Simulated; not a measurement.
**NaAsH (quartet): correlated methods under varied settings at a displaced geometry (v1)**

Aim: run NaAsH (quartet) at one geometry under a spread of methods and options, and see what each costs and gives.

Program: an electronic-structure code, Gaussian basis. Level of theory: the settings change from run to run. These are calculated values, not measurements.

43 further runs of the same task are left out: 15 for a known fault of the program, 14 that didn't finish, 14 set aside as unsound or not needed.

**1. The system**

The geometry is a PBE0/def2-TZVP stationary point (not a proven minimum) with its atoms shifted at random (size 0.040 Å). No spin-orbit coupling is included. The filled d shell of As may be among the frozen orbitals whatever the setting's name suggests; the logs give the count.

3 atoms, charge 0, spin multiplicity 4.

Atoms are counted from 1 here; the program's logs count them from 0.

Bond lengths: As1–H3 1.485 Å.

**2. CASSCF(5,7)/cc-pVDZ**

Contents of in.yaml:

```yaml
crystal:
  periodic: [false, false, false]
  atoms:
    - {symbol: As, position_ang: [-0.015433, -0.009008, 0.798673]}
    - {symbol: Na, position_ang: [-0.016266, -0.025151, -3.080980]}
    - {symbol: H, position_ang: [0.031698, 0.034159, 2.282307]}
basis:
  gaussian: {orbitals: cc-pVDZ}
magnetization: {spin_polarized: false, initial_magnetization: 3}
correlation: {active_space: {window: {electrons: 5, orbitals: 7}, states: [{multiplicity: 4, weights: [0.5, 1]}], root: 0}}
accuracy: high
output: {forces: true}
```

Command:

```console
> dft run in.yaml --threads 1 --pin off --events-out ev --progress --plain --max-ram 2393MiB
```

The log of the run:

```text
Functional definition: HF
  name "HF"
  cite "Fock, Z. Phys. 61, 126 (1930) doi:10.1007/BF01340294"
  parent pbe
  exchange = exact_x
  correlation = 0
943 factors; integrals over basis functions are off by at most 4.5e-9 eV
mean field evaluation 1: about -65213.9119 eV, gradient 5.9e0 eV
mean field evaluation 2: about -65213.9158 eV, gradient 6.0e0 eV
mean field evaluation 4: about -65214.2561 eV, gradient 5.5e-1 eV
mean field evaluation 8: about -65214.2586 eV, gradient 2.1e-4 eV
mean field -65214.25860368 eV, -2396.5797998732 hartree, gradient 2.2e-8 eV, S^2 3.750000; 0 other end points of the search recorded, 0 dependent functions left out
reference -65214.25860368 eV, -2396.5797998732 hartree; 24, 21 occupied and 26, 29 virtual orbitals, 943 factors
state -65214.77636624 eV, -2396.5988272964 hartree
state -65212.87232707 eV, -2396.5288551473 hartree
the calculation of the forces begins
Total energy: -65214.77636624 eV, -2396.5988272964 hartree
Atom 0 at    -0.015433    -0.009008     0.798673 Å, force    -0.020399    -0.018884    -0.692442 eV/Å
Atom 1 at    -0.016266    -0.025151    -3.080980 Å, force    -0.001197    -0.001282    -0.084364 eV/Å
Atom 2 at     0.031698     0.034159     2.282307 Å, force     0.021595     0.020166     0.776806 eV/Å
Dipole moment:     0.004934     0.005274     0.344472 e Å
```

Wall time 8.5 s (1 thread of Arm Neoverse V1, shared host).

From the report: 245 determinants; active occupations (of the averaged states) 1.98, 1.00, 1.00, 0.67, 0.33, 0.02, 0.01.

**3. CCSDT(Q) on UHF/STO-3G**

Contents of in.yaml:

```yaml
crystal:
  periodic: [false, false, false]
  atoms:
    - {symbol: As, position_ang: [-0.015433, -0.009008, 0.798673]}
    - {symbol: Na, position_ang: [-0.016266, -0.025151, -3.080980]}
    - {symbol: H, position_ang: [0.031698, 0.034159, 2.282307]}
basis:
  gaussian: {orbitals: STO-3G}
magnetization: {spin_polarized: true, initial_magnetization: 3}
correlation: {method: ccsdt_q, electrons: outside_noble_gas}
accuracy: high
```

The command is unchanged.

The log of the run:

```text
Functional definition: HF
  name "HF"
  cite "Fock, Z. Phys. 61, 126 (1930) doi:10.1007/BF01340294"
  parent pbe
  exchange = exact_x
  correlation = 0
358 factors; integrals over basis functions are off by at most 2.1e-8 eV
mean field evaluation 1: about -64477.1393 eV, gradient 3.7e0 eV
mean field evaluation 2: about -64477.1547 eV, gradient 3.7e0 eV
mean field evaluation 4: about -64477.3547 eV, gradient 5.1e-1 eV
mean field evaluation 8: about -64477.3624 eV, gradient 6.0e-3 eV
mean field evaluation 16: about -64477.3117 eV, gradient 1.3e0 eV
mean field -64477.36240565 eV, -2369.4993640817 hartree, gradient 2.7e-8 eV, S^2 3.760999; 0 other end points of the search recorded, 0 dependent functions left out
19 core orbitals not correlated: weight in the atoms' cores, before any rotation towards them, 0.993 or more for the frozen orbitals, at most 0.003 for the correlated occupied ones
reference -64477.36240565 eV, -2369.4993640817 hartree; 5, 2 occupied and 4, 7 virtual orbitals, 358 factors
second order -0.34320514 eV of doubles, -0.00000000 eV of singles
cycle   1  -0.46375948 eV  change   -1.2e-1 eV  update   3.2e-2
cycle   2  -0.54009534 eV  change   -7.6e-2 eV  update   1.4e-2
cycle   3  -0.54322548 eV  change   -3.1e-3 eV  update   3.5e-3
cycle   4  -0.54485086 eV  change   -1.6e-3 eV  update   1.2e-3
cycle   5  -0.54465058 eV  change    2.0e-4 eV  update   3.5e-4
cycle   6  -0.54477280 eV  change   -1.2e-4 eV  update   1.1e-4
cycle   7  -0.54475929 eV  change    1.4e-5 eV  update   3.4e-5
cycle   8  -0.54475275 eV  change    6.5e-6 eV  update   1.2e-5
cycle   9  -0.54475614 eV  change   -3.4e-6 eV  update   1.6e-6
cycle  10  -0.54475575 eV  change    3.9e-7 eV  update   7.4e-7
cycle  11  -0.54475584 eV  change   -9.4e-8 eV  update   3.6e-7
cycle  12  -0.54475572 eV  change    1.2e-7 eV  update   1.8e-7
cycle  13  -0.54475578 eV  change   -5.4e-8 eV  update   8.7e-8
cycle  14  -0.54475579 eV  change   -1.4e-8 eV  update   4.0e-8
cycle  15  -0.54475579 eV  change   -1.7e-9 eV  update   1.6e-8
cycle  16  -0.54475579 eV  change    6.0e-9 eV  update   7.1e-9
cycle  17  -0.54475557 eV  change    2.2e-7 eV  update   6.0e-8
cycle  18  -0.54475545 eV  change    1.2e-7 eV  update   2.3e-8
cycle  19  -0.54475545 eV  change    1.4e-9 eV  update   4.6e-9
cycle  20  -0.54475545 eV  change   -1.3e-9 eV  update   4.2e-9
cycle  21  -0.54475545 eV  change  -7.8e-10 eV  update  9.5e-10
cycle  22  -0.54475545 eV  change  -9.7e-11 eV  update  7.1e-10
perturbative correction -0.00000272 eV, -0.0000001001 hartree
Total energy: -64477.90716383 eV, -2369.5193835754 hartree
```

Wall time 1.4 s (1 thread of Arm Neoverse V1, shared host).

From the report: ⟨S²⟩ of the determinant 3.761 (pure quartet: 3.75); correlation -0.5448 eV; T1 0.005; largest double amplitude 0.08.

**4. CCSDT on UHF/def2-SVPD**

Edit in.yaml of step 3 so:

```diff
@@ -7,5 +7,4 @@
 basis:
-  gaussian: {orbitals: STO-3G}
+  gaussian: {orbitals: def2-SVPD}
 magnetization: {spin_polarized: true, initial_magnetization: 3}
-correlation: {method: ccsdt_q, electrons: outside_noble_gas}
-accuracy: high
+correlation: {method: ccsdt, electrons: outside_noble_gas}
```

Launched as before.

The log of the run:

```text
Functional definition: HF
  name "HF"
  cite "Fock, Z. Phys. 61, 126 (1930) doi:10.1007/BF01340294"
  parent pbe
  exchange = exact_x
  correlation = 0
971 factors; integrals over basis functions are off by at most 2.4e-7 eV
mean field evaluation 1: about -65205.5027 eV, gradient 5.5e0 eV
mean field evaluation 2: about -65205.5074 eV, gradient 5.5e0 eV
mean field evaluation 4: about -65206.0105 eV, gradient 6.9e-1 eV
mean field evaluation 8: about -65206.0183 eV, gradient 3.6e-3 eV
mean field evaluation 16: about -65206.0107 eV, gradient 7.0e-1 eV
mean field evaluation 32: about -65204.1738 eV, gradient 2.5e-2 eV
mean field evaluation 64: about -65203.9066 eV, gradient 9.8e-2 eV
mean field -65206.01831581 eV, -2396.2769748793 hartree, gradient 1.4e-6 eV, S^2 3.769309; 2 other end points of the search recorded, 0 dependent functions left out
determinant -65206.01831581 eV, -2396.2769748793 hartree, with singles and doubles -65208.76683690 eV, -2396.3779811665 hartree
determinant -65204.17379511 eV, -2396.2091899939 hartree, with singles and doubles -65206.90078225 eV, -2396.3094049229 hartree
determinant -65204.17357664 eV, -2396.2091819652 hartree, with singles and doubles -65206.90029458 eV, -2396.3093870014 hartree
19 core orbitals not correlated: weight in the atoms' cores, before any rotation towards them, 1.000 or more for the frozen orbitals, at most 0.000 for the correlated occupied ones
reference -65206.01831581 eV, -2396.2769748793 hartree; 5, 2 occupied and 40, 43 virtual orbitals, 971 factors
second order -2.17703691 eV of doubles, -0.00000000 eV of singles
cycle   1  -2.58412051 eV  change   -4.1e-1 eV  update   5.7e-2
cycle   2  -2.81167263 eV  change   -2.3e-1 eV  update   2.5e-2
cycle   3  -2.82589859 eV  change   -1.4e-2 eV  update   8.5e-3
cycle   4  -2.82680704 eV  change   -9.1e-4 eV  update   3.9e-3
cycle   5  -2.82612840 eV  change    6.8e-4 eV  update   1.4e-3
cycle   6  -2.82570620 eV  change    4.2e-4 eV  update   5.8e-4
cycle   7  -2.82595269 eV  change   -2.5e-4 eV  update   2.3e-4
cycle   8  -2.82606069 eV  change   -1.1e-4 eV  update   1.0e-4
cycle   9  -2.82598761 eV  change    7.3e-5 eV  update   4.6e-5
cycle  10  -2.82597274 eV  change    1.5e-5 eV  update   2.0e-5
cycle  11  -2.82598413 eV  change   -1.1e-5 eV  update   9.1e-6
cycle  12  -2.82599256 eV  change   -8.4e-6 eV  update   5.1e-6
cycle  13  -2.82599534 eV  change   -2.8e-6 eV  update   2.5e-6
cycle  14  -2.82599421 eV  change    1.1e-6 eV  update   1.4e-6
cycle  15  -2.82599327 eV  change    9.4e-7 eV  update   7.7e-7
cycle  16  -2.82599315 eV  change    1.2e-7 eV  update   4.0e-7
Total energy: -65208.84430896 eV, -2396.3808282120 hartree
```

It took 13 s on 1 thread of Arm Neoverse V1, shared host.

From the report: ⟨S²⟩ of the determinant 3.769 (pure quartet: 3.75); correlation -2.8260 eV; T1 0.017; largest double amplitude 0.03.

**5. BCCD(T)/STO-3G**

Contents of in.yaml:

```yaml
crystal:
  periodic: [false, false, false]
  atoms:
    - {symbol: As, position_ang: [-0.015433, -0.009008, 0.798673]}
    - {symbol: Na, position_ang: [-0.016266, -0.025151, -3.080980]}
    - {symbol: H, position_ang: [0.031698, 0.034159, 2.282307]}
basis:
  gaussian: {orbitals: STO-3G, point_charges: [{charge: 1.00, position_ang: [2.785, -0.065, 0.761]}]}
magnetization: {spin_polarized: false, initial_magnetization: 3}
hamiltonian: {xc: {name: r2SCAN}}
correlation: {method: bccd_t, electrons: all}
accuracy: high
output: {forces: true}
```

Same command.

The log of the run:

```text
Functional definition: r2SCAN
  name "r2SCAN"
  cite "Furness, Kaplan, Ning, Perdew & Sun, J. Phys. Chem. Lett. 11, 8208 (2020) doi:10.1021/acs.jpclett.0c02405"
  cite "Furness, Kaplan, Ning, Perdew & Sun, J. Phys. Chem. Lett. 11, 9248 (2020) doi:10.1021/acs.jpclett.0c03077"
  parent r2scan
  parameter k0 = 0.174
  parameter k1 = 0.065
  parameter a1 = 4.9479
  exchange = r2scan_x(k0 = k0, k1 = k1, a1 = a1)
  correlation = r2scan_c
358 factors; integrals over basis functions are off by at most 3.1e-8 eV
mean field evaluation 1: about -64519.7317 eV, gradient 2.0e1 eV
mean field evaluation 2: about -64519.7203 eV, gradient 2.0e1 eV
mean field evaluation 4: about -64524.2354 eV, gradient 9.2e0 eV
mean field evaluation 8: about -64524.7703 eV, gradient 5.9e-1 eV
mean field evaluation 16: about -64524.7262 eV, gradient 5.9e-7 eV
mean field evaluation 32: about -64516.7727 eV, gradient 2.3e0 eV
mean field -64524.72622710 eV, -2371.2399524155 hartree, gradient 4.3e-8 eV, S^2 3.750000; 1 other end points of the search recorded, 0 dependent functions left out
reference -64476.79881761 eV, -2369.4786526034 hartree; 24, 21 occupied and 4, 7 virtual orbitals, 358 factors
second order -1.55354049 eV of doubles, -0.46176388 eV of singles
cycle   1  -2.22665608 eV  change   -2.3e-1 eV  update   7.6e-2
cycle   2  -2.37097213 eV  change   -1.4e-1 eV  update   4.0e-2
cycle   3  -2.37439850 eV  change   -3.4e-3 eV  update   1.4e-2
cycle   4  -2.36978829 eV  change    4.6e-3 eV  update   5.0e-3
cycle   5  -2.36804291 eV  change    1.7e-3 eV  update   8.4e-4
cycle   6  -2.36800970 eV  change    3.3e-5 eV  update   3.6e-4
cycle   7  -2.36806488 eV  change   -5.5e-5 eV  update   1.6e-4
cycle   8  -2.36812631 eV  change   -6.1e-5 eV  update   5.2e-5
cycle   9  -2.36813640 eV  change   -1.0e-5 eV  update   2.0e-5
cycle  10  -2.36812918 eV  change    7.2e-6 eV  update   7.5e-6
cycle  11  -2.36812784 eV  change    1.3e-6 eV  update   3.2e-6
cycle  12  -2.36812720 eV  change    6.4e-7 eV  update   1.5e-6
cycle  13  -2.36812778 eV  change   -5.8e-7 eV  update   6.1e-7
cycle  14  -2.36812766 eV  change    1.2e-7 eV  update   2.1e-7
cycle  15  -2.36812750 eV  change    1.5e-7 eV  update   9.2e-8
cycle  16  -2.36812754 eV  change   -3.7e-8 eV  update   2.6e-8
cycle  17  -2.36812741 eV  change    1.3e-7 eV  update   3.7e-8
cycle  18  -2.36812735 eV  change    5.4e-8 eV  update   1.3e-8
cycle  19  -2.36812735 eV  change    5.4e-9 eV  update   4.5e-9
perturbative correction -0.05919101 eV, -0.0021752296 hartree
WARN: these amplitudes may be one of several solutions (largest doubles amplitude 0.09, level shift 0.14 eV)
the calculation of the forces begins
mean field evaluation 64: about -64524.7310 eV, gradient 2.9e-2 eV
Total energy: -64479.22613598 eV, -2369.5678549080 hartree
Atom 0 at    -0.015433    -0.009008     0.798673 Å, force     0.488107    -0.015354    -0.343536 eV/Å
Atom 1 at    -0.016266    -0.025151    -3.080980 Å, force     0.006195    -0.000321     0.097191 eV/Å
Atom 2 at     0.031698     0.034159     2.282307 Å, force    -0.280475     0.016030     0.407471 eV/Å
Dipole moment:    -0.217959     0.008196     0.080331 e Å
```

It took 22 s on 1 thread of Arm Neoverse V1, shared host; peak memory 0.34 GiB.

From the report: correlation -2.4273 eV; largest double amplitude 0.09. The report flags that the cluster equations may have other roots.

**6. CCSDT on ROHF/6-31G***

Contents of in.yaml:

```yaml
crystal:
  periodic: [false, false, false]
  atoms:
    - {symbol: As, position_ang: [-0.015433, -0.009008, 0.798673]}
    - {symbol: Na, position_ang: [-0.016266, -0.025151, -3.080980]}
    - {symbol: H, position_ang: [0.031698, 0.034159, 2.282307]}
basis:
  gaussian: {orbitals: "6-31G*"}
magnetization: {spin_polarized: false, initial_magnetization: 3}
hamiltonian: {pseudopotentials: {relativity: none}}
correlation: {method: ccsdt, electrons: outside_noble_gas}
scf: {lower_state_search: full}
output: {forces: true}
```

The command is unchanged.

The log of the run:

```text
Functional definition: HF
  name "HF"
  cite "Fock, Z. Phys. 61, 126 (1930) doi:10.1007/BF01340294"
  parent pbe
  exchange = exact_x
  correlation = 0
843 factors; integrals over basis functions are off by at most 1.7e-7 eV
mean field evaluation 1: about -65206.3553 eV, gradient 6.0e0 eV
mean field evaluation 2: about -65206.3710 eV, gradient 6.0e0 eV
mean field evaluation 4: about -65206.7264 eV, gradient 1.2e0 eV
mean field evaluation 8: about -65206.7292 eV, gradient 1.4e-3 eV
mean field evaluation 16: about -65206.7261 eV, gradient 1.2e0 eV
mean field evaluation 32: about -65206.7285 eV, gradient 1.3e-1 eV
mean field evaluation 64: about -65206.7291 eV, gradient 7.0e-3 eV
mean field evaluation 96: about -65206.7286 eV, gradient 2.7e-1 eV
mean field evaluation 128: about -65204.8044 eV, gradient 1.0e-1 eV
mean field -65206.72915774 eV, -2396.3030978384 hartree, gradient 3.8e-6 eV, S^2 3.750000; 7 other end points of the search recorded, 0 dependent functions left out
mean field evaluation 160: about -65206.3825 eV, gradient 5.7e0 eV
determinant -65206.72915774 eV, -2396.3030978384 hartree, with singles and doubles -65209.23128288 eV, -2396.3950492412 hartree
determinant -65204.80488276 eV, -2396.2323820371 hartree, with singles and doubles -65207.30445646 eV, -2396.3242396764 hartree
determinant -65204.80462413 eV, -2396.2323725327 hartree, with singles and doubles -65207.30357508 eV, -2396.3242072863 hartree
19 core orbitals not correlated: weight in the atoms' cores, before any rotation towards them, 1.000 or more for the frozen orbitals, at most 0.000 for the correlated occupied ones
reference -65206.72915774 eV, -2396.3030978384 hartree; 5, 2 occupied and 32, 35 virtual orbitals, 843 factors
second order -1.91535786 eV of doubles, -0.08235171 eV of singles
cycle   1  -2.37166575 eV  change   -3.7e-1 eV  update   5.0e-2
cycle   2  -2.54803407 eV  change   -1.8e-1 eV  update   2.0e-2
cycle   3  -2.56136109 eV  change   -1.3e-2 eV  update   5.9e-3
cycle   4  -2.56315930 eV  change   -1.8e-3 eV  update   2.5e-3
cycle   5  -2.56242398 eV  change    7.4e-4 eV  update   1.1e-3
cycle   6  -2.56230148 eV  change    1.2e-4 eV  update   5.0e-4
cycle   7  -2.56259351 eV  change   -2.9e-4 eV  update   2.3e-4
cycle   8  -2.56262656 eV  change   -3.3e-5 eV  update   8.6e-5
cycle   9  -2.56258010 eV  change    4.6e-5 eV  update   3.9e-5
cycle  10  -2.56258067 eV  change   -5.8e-7 eV  update   1.7e-5
cycle  11  -2.56259100 eV  change   -1.0e-5 eV  update   8.1e-6
cycle  12  -2.56259246 eV  change   -1.5e-6 eV  update   4.8e-6
cycle  13  -2.56259260 eV  change   -1.3e-7 eV  update   2.1e-6
cycle  14  -2.56259181 eV  change    7.9e-7 eV  update   1.5e-6
cycle  15  -2.56259152 eV  change    2.9e-7 eV  update   6.6e-7
the calculation of the forces begins
Total energy: -65209.29174926 eV, -2396.3972713398 hartree
Atom 0 at    -0.015433    -0.009008     0.798673 Å, force    -0.039046    -0.036137    -1.323062 eV/Å
Atom 1 at    -0.016266    -0.025151    -3.080980 Å, force    -0.001148    -0.001051    -0.036065 eV/Å
Atom 2 at     0.031698     0.034159     2.282307 Å, force     0.040194     0.037188     1.359127 eV/Å
Dipole moment:     0.006017     0.006100     0.336905 e Å
```

Run time: 39 s. Hardware: 1 thread of Arm Neoverse V1, shared host; peak memory 0.45 GiB.

From the report: correlation -2.5626 eV; T1 0.018; largest double amplitude 0.04.

**7. The runs in one table**

 † marks a result that the program doubts.

| level | correlated | functions | energy (eV) | time |
| --- | --- | --- | --- | --- |
| CASSCF(5,7)/cc-pVDZ (lowest root of an average) |  | 50 | -65214.7764 | 8.5 s |
| CCSDT(Q) on UHF/STO-3G | outside noble gas | 28 | -64477.9072 | 1.4 s |
| CCSDT on UHF/def2-SVPD | outside noble gas | 64 | -65208.8443 | 13 s |
| BCCD(T)/STO-3G (beside a point charge, on r2SCAN orbitals) † | all | 28 | -64479.2261 | 22 s |
| CCSDT on ROHF/6-31G* | outside noble gas | 56 | -65209.2917 | 39 s |

**8. What came out**

| quantity | value |
| --- | --- |
| runs | 5 |
| quickest | CCSDT(Q) on UHF/STO-3G, 1.4 s |
| slowest | CCSDT on ROHF/6-31G*, 39 s |

Total energies in different bases, with other cores or another treatment of relativity can't be set against each other. CCSDT on ROHF/6-31G* took 27 times as long as CCSDT(Q) on UHF/STO-3G; the jobs differ in more than the method.
